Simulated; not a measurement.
# TeAs: how settings move the results

This session on TeAs sets out to sweep the k-point mesh shifted by half a step.

Program: an electronic-structure code. Level of theory: DFT r2SCAN, scalar-relativistic, plane waves, PAW. These are calculated values, not measurements.

2 further runs of the same task are left out: 1 for a known fault of the program, 1 set aside as unsound or not needed. Runs told in other sessions of the task aren't counted.

**1. Starting point**

The structure is cubic, space group Fm-3m (No. 225). The conventional cell has a = 5.935 Å, b = 5.935 Å, c = 5.935 Å, α = 90.00°, β = 90.00°, γ = 90.00°. Around Te (site symmetry m-3m) lie 6 As at 2.97 Å. As (site symmetry m-3m) has 6 Te at 2.97 Å in its first shell of neighbours.

Coordinates:

```
Te As
1.0
     0.00000    2.96767    2.96767
     2.96767    0.00000    2.96767
     2.96767    2.96767    0.00000
Te As
1 1
Direct
  0.50000 0.50000 0.50000
  0.00000 0.00000 0.00000
```

Source of the structure: the Materials Project (structure only). It is taken as it stands there.

**2. The base run, which the others are set against**

File input.yaml:

```yaml
crystal:
  lattice:
    - [0.0, 2.967667, 2.967667]
    - [2.967667, 0.0, 2.967667]
    - [2.967667, 2.967667, 0.0]
  atoms:
    - { symbol: Te, position: [0.5, 0.5, 0.5] }
    - { symbol: As, position: [0.0, 0.0, 0.0] }
basis:
  ecutwfc: 500
kpoints:
  mp_grid: { grid: [12, 12, 12] }
hamiltonian:
  xc: r2scan
scf:
  occupations: { method: gaussian, width: 0.1 }
output:
  forces: true
  stress: true
  eigenvalues: true
  populations: true
```

It was run beforehand and gave: -5929.5459 eV/atom at zero smearing, pressure -1.06 GPa, largest force 0.000 eV/Å, no gap on the mesh, in 7 SCF cycles and 24 s.

**3. K-point mesh shifted by half a step: 6×6×6**

input.yaml, as its differences from that of step 2:

```diff
@@ -11,3 +11,3 @@
 kpoints:
-  mp_grid: { grid: [12, 12, 12] }
+  mp_grid: { grid: [6, 6, 6], shift: [0.5, 0.5, 0.5] }
 hamiltonian:
@@ -20,2 +20 @@
   eigenvalues: true
-  populations: true
```

Launch:

```bash
$ dft run input.yaml --threads 1 --pin off --max-ram 2560MiB --backend cpu --events-out ev --progress --plain --runs-dir out
```

Standard output, shortened:

```text
Warning: crystal.symmetry: narrowed to the stabiliser of the k-point mesh — unitary ops 48 → 12; excluded 36 operations that carry a point of the 6×6×6 mesh (shift [0.5, 0.5, 0.5]) off the mesh (the run samples exactly the mesh kpoints.mp_grid names, as under crystal.symmetry.detect: [...]
Warning: RAYON_NUM_THREADS=1 ignored (pool sized by the plan → 1); use --threads N
[...]
Pseudopotentials: kind: paw
Pseudopotential: Te, paw, valence charge 16, recommended cutoff 500 eV (meta_gga), Te.paw
Pseudopotential: As, paw, valence charge 15, recommended cutoff 500 eV (meta_gga), As.paw
Functional definition: r2SCAN
[...]
Crystal: 2 atoms, lattice volume = 52.273 Å³
Basis set: ecut = 500 eV, 1363 PW (Γ), exchange–correlation on 128×128×128 points (64 copies of the dense FFT grid, shifted against one another)
Bands: 20, of which v1, the nominal top of the filled ones, is band 16 counted from 1 (15 counted from 0)
Symmetry: 12 space group operations
k-points: 28 of 216
[...]
SCF iter   1: F=—  HF=-11859.070047 eV  |F-HF|=—  |Δ(HF+E_count)|=         —  Δρ=4.26e-3  dr2=1.93e-2  dr2_τ=7.33e-4  ethr=1.77e-3  ⟨swp⟩=5.4  Hψ=2661  notcnv=0
[...]
SCF iter   7: F=-11859.075853 eV  HF=-11859.075853 eV  |F-HF|=1.91e-10  |Δ(HF+E_count)|=   3.68e-8  Δρ=4.98e-6  dr2=8.94e-9  dr2_τ=4.11e-10  ethr=3.23e-10  ⟨swp⟩=7.4  Hψ=2540  notcnv=0
[...]
SCF converged after 7 iterations
Free energy (F): -11859.075853 eV
[...]
E sigma→0 (E₀):  -11859.072835 eV
Entropy (-TS):   -0.006037 eV (-3.018 meV/atom)
Fermi energy:    10.304484 eV
[...]
--- Forces (eV/Å), atoms counted from 1 ---
  atom   1  Te     0.00000000    -0.00000000    -0.00000000
  atom   2  As    -0.00000000    -0.00000000    -0.00000000
[...]
--- Stress (GPa, compression-positive) ---
       -0.760937      -0.319669      -0.319669
       -0.319669      -0.760937      -0.319669
       -0.319669      -0.319669      -0.760937
  P = ⅓ Tr σ = -0.7609 GPa (-7.609 kbar)
--- Band table (eV; the first three rows and the last of 28) ---
  k-point 0: bands = ["-28.1387", "-28.1377", "-28.1377", "-28.1356", "-28.1356", "-26.5595", "-26.5595", "-26.5515", "-26.5515", "-26.5477", "-4.4689", "2.8874", "7.5222", "7.5222", "7.6626", "12.4027", "12.4027", "12.5025", "15.6552", "15.8691"]
[...]
```

It took 9.5 s on 1 thread of Intel Xeon at 2.50GHz (Skylake/Cascade Lake), shared host; peak memory 0.5 GiB.

Result: -5929.5364 eV/atom at zero smearing, pressure -0.76 GPa and no gap on the mesh. The log warns that the mesh lowers the symmetry.

**4. K-point mesh shifted by half a step: 8×8×8**

input.yaml, as its differences from that of step 3:

```diff
@@ -11,3 +11,3 @@
 kpoints:
-  mp_grid: { grid: [6, 6, 6], shift: [0.5, 0.5, 0.5] }
+  mp_grid: { grid: [8, 8, 8], shift: [0.5, 0.5, 0.5] }
 hamiltonian:
```

Launch:

```bash
$ dft run input.yaml --threads 1 --pin off --max-ram 2560MiB --backend cpu --events-out ev --progress --plain --runs-dir out
```

Standard output, shortened:

```text
Warning: crystal.symmetry: narrowed to the stabiliser of the k-point mesh — unitary ops 48 → 12; excluded 36 operations that carry a point of the 8×8×8 mesh (shift [0.5, 0.5, 0.5]) off the mesh (the run samples exactly the mesh kpoints.mp_grid names, as under crystal.symmetry.detect: [...]
Warning: RAYON_NUM_THREADS=1 ignored (pool sized by the plan → 1); use --threads N
[...]
Pseudopotentials: kind: paw
Pseudopotential: Te, paw, valence charge 16, recommended cutoff 500 eV (meta_gga), Te.paw
Pseudopotential: As, paw, valence charge 15, recommended cutoff 500 eV (meta_gga), As.paw
Functional definition: r2SCAN
[...]
Crystal: 2 atoms, lattice volume = 52.273 Å³
Basis set: ecut = 500 eV, 1363 PW (Γ), exchange–correlation on 128×128×128 points (64 copies of the dense FFT grid, shifted against one another)
Bands: 20, of which v1, the nominal top of the filled ones, is band 16 counted from 1 (15 counted from 0)
Symmetry: 12 space group operations
k-points: 60 of 512
[...]
SCF iter   1: F=—  HF=-11859.074439 eV  |F-HF|=—  |Δ(HF+E_count)|=         —  Δρ=4.28e-3  dr2=1.87e-2  dr2_τ=7.27e-4  ethr=1.77e-3  ⟨swp⟩=5.5  Hψ=5773  notcnv=0
[...]
SCF iter   7: F=-11859.080654 eV  HF=-11859.080654 eV  |F-HF|=1.19e-9  |Δ(HF+E_count)|=   3.73e-8  Δρ=5.04e-6  dr2=8.66e-9  dr2_τ=4.40e-10  ethr=3.23e-10  ⟨swp⟩=7.7  Hψ=5515  notcnv=0
[...]
SCF converged after 7 iterations
Free energy (F): -11859.080654 eV
[...]
E sigma→0 (E₀):  -11859.077436 eV
Entropy (-TS):   -0.006436 eV (-3.218 meV/atom)
Fermi energy:    10.259881 eV
[...]
--- Forces (eV/Å), atoms counted from 1 ---
  atom   1  Te     0.00000000     0.00000000     0.00000000
  atom   2  As    -0.00000000     0.00000000     0.00000000
[...]
--- Stress (GPa, compression-positive) ---
       -1.094735       0.079038       0.079038
        0.079038      -1.094735       0.079038
        0.079038       0.079038      -1.094735
  P = ⅓ Tr σ = -1.0947 GPa (-10.947 kbar)
--- Band table (eV; the first three rows and the last of 60) ---
  k-point 0: bands = ["-28.1470", "-28.1442", "-28.1442", "-28.1371", "-28.1371", "-26.5659", "-26.5659", "-26.5600", "-26.5600", "-26.5570", "-4.5047", "3.0113", "7.5128", "7.5128", "7.5942", "12.5407", "12.5407", "12.6001", "15.6722", "15.7984"]
[...]
```

Run time: 19 s. Hardware: 1 thread of Intel Xeon at 2.50GHz (Skylake/Cascade Lake), shared host; peak memory 0.54 GiB.

This run gives -5929.5387 eV/atom at zero smearing, pressure -1.09 GPa and no gap on the mesh. The log warns that the mesh lowers the symmetry.

**5. K-point mesh shifted by half a step: 10×10×10**

input.yaml, as its differences from that of step 4:

```diff
@@ -11,3 +11,3 @@
 kpoints:
-  mp_grid: { grid: [8, 8, 8], shift: [0.5, 0.5, 0.5] }
+  mp_grid: { grid: [10, 10, 10], shift: [0.5, 0.5, 0.5] }
 hamiltonian:
```

Launch:

```bash
$ dft run input.yaml --threads 1 --pin off --max-ram 2560MiB --backend cpu --events-out ev --progress --plain --runs-dir out
```

Standard output, shortened:

```text
Warning: crystal.symmetry: narrowed to the stabiliser of the k-point mesh — unitary ops 48 → 12; excluded 36 operations that carry a point of the 10×10×10 mesh (shift [0.5, 0.5, 0.5]) off the mesh (the run samples exactly the mesh kpoints.mp_grid names, as under crystal.symmetry.detect: [...]
Warning: RAYON_NUM_THREADS=1 ignored (pool sized by the plan → 1); use --threads N
[...]
Pseudopotentials: kind: paw
Pseudopotential: Te, paw, valence charge 16, recommended cutoff 500 eV (meta_gga), Te.paw
Pseudopotential: As, paw, valence charge 15, recommended cutoff 500 eV (meta_gga), As.paw
Functional definition: r2SCAN
[...]
Crystal: 2 atoms, lattice volume = 52.273 Å³
Basis set: ecut = 500 eV, 1363 PW (Γ), exchange–correlation on 128×128×128 points (64 copies of the dense FFT grid, shifted against one another)
Bands: 20, of which v1, the nominal top of the filled ones, is band 16 counted from 1 (15 counted from 0)
Symmetry: 12 space group operations
k-points: 110 of 1000
[...]
SCF iter   1: F=—  HF=-11859.087688 eV  |F-HF|=—  |Δ(HF+E_count)|=         —  Δρ=4.25e-3  dr2=1.86e-2  dr2_τ=7.27e-4  ethr=1.77e-3  ⟨swp⟩=5.6  Hψ=10593  notcnv=0
[...]
SCF iter   7: F=-11859.093969 eV  HF=-11859.093969 eV  |F-HF|=2.26e-9  |Δ(HF+E_count)|=   1.22e-8  Δρ=4.64e-6  dr2=7.97e-9  dr2_τ=3.49e-10  ethr=3.23e-10  ⟨swp⟩=7.6  Hψ=10081  notcnv=0
[...]
SCF converged after 7 iterations
Free energy (F): -11859.093969 eV
[...]
E sigma→0 (E₀):  -11859.090673 eV
Entropy (-TS):   -0.006590 eV (-3.295 meV/atom)
Fermi energy:    10.270939 eV
[...]
--- Forces (eV/Å), atoms counted from 1 ---
  atom   1  Te     0.00000000    -0.00000000     0.00000000
  atom   2  As    -0.00000000    -0.00000000     0.00000000
[...]
--- Stress (GPa, compression-positive) ---
       -1.110876      -0.009297      -0.009297
       -0.009297      -1.110876      -0.009297
       -0.009297      -0.009297      -1.110876
  P = ⅓ Tr σ = -1.1109 GPa (-11.109 kbar)
--- Band table (eV; the first three rows and the last of 110) ---
  k-point 0: bands = ["-28.1435", "-28.1428", "-28.1428", "-28.1415", "-28.1415", "-26.5639", "-26.5639", "-26.5613", "-26.5613", "-26.5596", "-4.5210", "3.0714", "7.5083", "7.5083", "7.5623", "12.6087", "12.6087", "12.6482", "15.6824", "15.7662"]
[...]
```

Wall time 29 s (1 thread of Intel Xeon at 2.50GHz (Skylake/Cascade Lake), shared host); peak memory 0.58 GiB.

Result: -5929.5453 eV/atom at zero smearing, pressure -1.11 GPa and no gap on the mesh. The log warns that the mesh lowers the symmetry.

**6. The sweep of the k-point mesh shifted by half a step side by side**

Energies are per atom, extrapolated to zero smearing, and count from the base run (12×12×12 mesh through Γ, Gaussian smearing of 0.1 eV). Pressure is positive in compression.

| shifted mesh | ΔE (meV/atom) | pressure (GPa) | irreducible points | SCF cycles | CPU time |
| --- | --- | --- | --- | --- | --- |
| 6×6×6 | 9.53 | -0.76 | 28 | 7 | 9.4 s |
| 8×8×8 | 7.23 | -1.09 | 60 | 7 | 19 s |
| 10×10×10 | 0.61 | -1.11 | 110 | 7 | 29 s |

Times: CPU seconds on a shared machine, a rough guide.

**7. Outcome**

| quantity | value |
| --- | --- |
| largest energy shift, k-point mesh shifted by half a step | 9.53 meV/atom at 6×6×6 |

The densest shifted mesh lands 0.61 meV/atom from the base run. The shift lowers the symmetry that the mesh keeps. The runs treat Te without spin-orbit coupling.
